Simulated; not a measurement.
# AlGeH₅ (singlet): one geometry, many settings at distance Al2–H7 = 3.480 Å

What do other methods and options give for AlGeH₅ (singlet) at this geometry, and how long do they take?

Method: the settings change from run to run; program: unnamed code, Gaussian basis.

26 further runs of the same task are left out: 1 for a mislabelled method, 18 that didn't finish, 7 set aside as unsound or not needed.

## 1. The geometry

The geometry derives from a PBE0/def2-TZVP stationary point (not a proven minimum). One bond is set to the value named and the two fragments are kept rigid. No spin-orbit coupling is included. The filled d shell of Ge may be among the frozen orbitals whatever the setting's name suggests; the logs give the count.

7 atoms, charge 0, spin multiplicity 1.

Atoms are counted from 1 here; the program's logs count them from 0.

Bond lengths: Ge1–Al2 2.479 Å, Ge1–H3 1.541 Å, Ge1–H4 1.543 Å, Ge1–H5 1.543 Å, Al2–H6 1.588 Å. Angles: Al2–Ge1–H3 113.9°, Al2–Ge1–H4 111.3°, Al2–Ge1–H5 111.3°, H3–Ge1–H4 106.9°, H3–Ge1–H5 106.9°, H4–Ge1–H5 106.0°, Ge1–Al2–H6 121.3°.

## 2. CCSD/def2-SVP

The input, in.yaml:

```yaml
crystal:
  periodic: [false, false, false]
  atoms:
    - {symbol: Ge, position_ang: [0.000000, 0.016765, 0.694339]}
    - {symbol: Al, position_ang: [0.000000, 0.016891, -1.784374]}
    - {symbol: H, position_ang: [0.000000, 1.424891, 1.319273]}
    - {symbol: H, position_ang: [1.232737, -0.722885, 1.255410]}
    - {symbol: H, position_ang: [-1.232737, -0.722885, 1.255410]}
    - {symbol: H, position_ang: [0.000000, 1.374041, -2.608403]}
    - {symbol: H, position_ang: [0.000000, -3.013515, -3.495233]}
basis:
  gaussian: {orbitals: def2-SVP}
magnetization: {spin_polarized: true, initial_magnetization: 0}
hamiltonian: {xc: {name: B3LYP}, pseudopotentials: {relativity: none}}
correlation: {method: ccsd, electrons: outside_noble_gas}
```

The run is started by

```console
$ dft run in.yaml --threads 1 --pin off --events-out ev --progress --plain --max-ram 2393MiB
```

The program printed, cut to the lines that bear on the results:

```text
Functional definition: B3LYP
  name "B3LYP"
  cite "Stephens, Devlin, Chabalowski & Frisch, J. Phys. Chem. 98, 11623 (1994) doi:10.1021/j100096a001"
  cite "Becke, Phys. Rev. A 38, 3098 (1988) doi:10.1103/PhysRevA.38.3098"
  cite "Lee, Yang & Parr, Phys. Rev. B 37, 785 (1988) doi:10.1103/PhysRevB.37.785"
  cite "Vosko, Wilk & Nusair, Can. J. Phys. 58, 1200 (1980) doi:10.1139/p80-159"
[...]
732 factors; integrals over basis functions are off by at most 1.3e-3 eV
[...]
mean field -63185.32324030 eV, -2322.0178005306 hartree, gradient 1.9e-6 eV, S^2 0.754831; 5 other end points of the search recorded, 0 dependent functions left out
19 core orbitals not correlated: weight in the atoms' cores, before any rotation towards them, 0.999 or more for the frozen orbitals, at most 0.000 for the correlated occupied ones
reference -63122.17218858 eV, -2319.6970421853 hartree; 6, 6 occupied and 50, 50 virtual orbitals, 732 factors
second order -4.41635989 eV of doubles, -0.35203303 eV of singles
cycle   1  -5.44195404 eV  change   -6.7e-1 eV  update   6.7e-2
[...]
cycle  15  -5.75560325 eV  change   -2.6e-6 eV  update   1.1e-5
Total energy: -63127.92779183 eV, -2319.9085567035 hartree
```

Run time: 16 s. Hardware: 1 thread of Arm Neoverse V2, shared host.

From the report: ⟨S²⟩ of the determinant 0.755 (pure singlet: 0.00); correlation -5.7556 eV; T1 0.026; largest double amplitude 0.24. The determinant is far from a pure spin state, so its energy mixes those of several spin states (harmless only where they are near-degenerate, as at dissociation). The orbitals are Kohn-Sham ones, so correlation energy and T1 don't compare with those on Hartree-Fock orbitals.

## 3. HF/STO-3G

Edit in.yaml of step 2 so:

```diff
@@ -11,5 +11,6 @@
 basis:
-  gaussian: {orbitals: def2-SVP}
-magnetization: {spin_polarized: true, initial_magnetization: 0}
-hamiltonian: {xc: {name: B3LYP}, pseudopotentials: {relativity: none}}
-correlation: {method: ccsd, electrons: outside_noble_gas}
+  gaussian: {orbitals: STO-3G}
+magnetization: {spin_polarized: false}
+hamiltonian: {xc: hf}
+scf: {lower_state_search: off}
+output: {orbitals: {seedname: orbitals}}
```

The command is unchanged.

The program printed:

```text
Functional definition: HF
  name "HF"
  cite "Fock, Z. Phys. 61, 126 (1930) doi:10.1007/BF01340294"
  parent pbe
  exchange = exact_x
  correlation = 0
these checks for a lower state are left out or cut short: stability, starts, cluster_reference, orbital_swaps, neighbouring_geometries, increment
333 factors; integrals over basis functions are off by at most 8.1e-5 eV
mean field evaluation 1: about -62401.1596 eV, gradient 1.5e1 eV
mean field evaluation 2: about -62401.1575 eV, gradient 1.5e1 eV
mean field evaluation 4: about -62403.8802 eV, gradient 8.9e0 eV
mean field evaluation 8: about -62405.1415 eV, gradient 2.8e-1 eV
mean field -62405.13995236 eV, -2293.3465935262 hartree, gradient 7.3e-6 eV, S^2 0.000000; 0 other end points of the search recorded, 0 dependent functions left out
reference -62405.13995236 eV, -2293.3465935262 hartree; 25, 25 occupied and 7, 7 virtual orbitals, 333 factors
Total energy: -62405.13995236 eV, -2293.3465935262 hartree
Checks for a lower state left out: stability, starts, cluster_reference, orbital_swaps, neighbouring_geometries, increment
```

Run time: 0.15 s. Hardware: 1 thread of Arm Neoverse V2, shared host.

## 4. CCSD(T) on UHF/6-31G*

Edit in.yaml of step 3 so:

```diff
@@ -11,6 +11,6 @@
 basis:
-  gaussian: {orbitals: STO-3G}
-magnetization: {spin_polarized: false}
-hamiltonian: {xc: hf}
-scf: {lower_state_search: off}
-output: {orbitals: {seedname: orbitals}}
+  gaussian: {orbitals: "6-31G*"}
+magnetization: {spin_polarized: true, initial_magnetization: 0}
+correlation: {method: ccsd_t, electrons: valence, diis_vectors: 12}
+accuracy: high
+scf: {lower_state_search: light}
```

Launched as before.

The program printed, cut to the lines that bear on the results:

```text
Functional definition: HF
  name "HF"
  cite "Fock, Z. Phys. 61, 126 (1930) doi:10.1007/BF01340294"
  parent pbe
[...]
1272 factors; integrals over basis functions are off by at most 4.6e-9 eV
[...]
mean field -63123.90375863 eV, -2319.7606762110 hartree, gradient 1.2e-8 eV, S^2 0.943858; 8 other end points of the search recorded, 0 dependent functions left out
determinant -63123.90375863 eV, -2319.7606762110 hartree, with singles and doubles -63132.41942833 eV, -2320.0736213003 hartree
determinant -63122.27511658 eV, -2319.7008247195 hartree, with singles and doubles -63130.91160697 eV, -2320.0182098872 hartree
determinant -63122.01260065 eV, -2319.6911774369 hartree, with singles and doubles -63132.42027165 eV, -2320.0736522917 hartree
determinant -63123.90375863 eV, -2319.7606762110 hartree, with singles and doubles -63132.46290341 eV, -2320.0752189798 hartree
determinant -63122.01260065 eV, -2319.6911774369 hartree, with singles and doubles -63132.39206815 eV, -2320.0726158322 hartree
14 core orbitals not correlated: weight in the atoms' cores, before any rotation towards them, 1.000 or more for the frozen orbitals, at most 0.000 for the correlated occupied ones
reference -63123.90375863 eV, -2319.7606762110 hartree; 11, 11 occupied and 39, 39 virtual orbitals, 1272 factors
second order -7.99784612 eV of doubles, -0.00000000 eV of singles
cycle   1  -8.55914552 eV  change   -7.4e-7 eV  update   2.7e-6
[...]
cycle  17  -8.55914076 eV  change    1.3e-9 eV  update   1.6e-9
perturbative correction -0.20605242 eV, -0.0075722867 hartree
Total energy: -63132.66895181 eV, -2320.0827911191 hartree
```

Run time: 31 s. Hardware: 1 thread of Arm Neoverse V2, shared host; peak memory 0.3 GiB.

From the report: ⟨S²⟩ of the determinant 0.944 (pure singlet: 0.00); correlation -8.7652 eV; T1 0.022; largest double amplitude 0.22. The determinant is far from a pure spin state, so its energy mixes those of several spin states (harmless only where they are near-degenerate, as at dissociation).

## 5. All runs side by side

```
                            level         correlated  functions  energy (eV)    time
CCSD/def2-SVP (on B3LYP orbitals)  outside noble gas         75  -63127.9278    16 s
                        HF/STO-3G                            32  -62405.1400  0.15 s
            CCSD(T) on UHF/6-31G*            valence         64  -63132.6690    31 s
```

## 6. Outcome

```
quantity                        value
    runs                            3
quickest            HF/STO-3G, 0.15 s
 slowest  CCSD(T) on UHF/6-31G*, 31 s
```

In words: Total energies in different bases, with other cores or another treatment of relativity can't be set against each other. CCSD(T) on UHF/6-31G* took 207 times as long as HF/STO-3G; the jobs differ in more than the method.
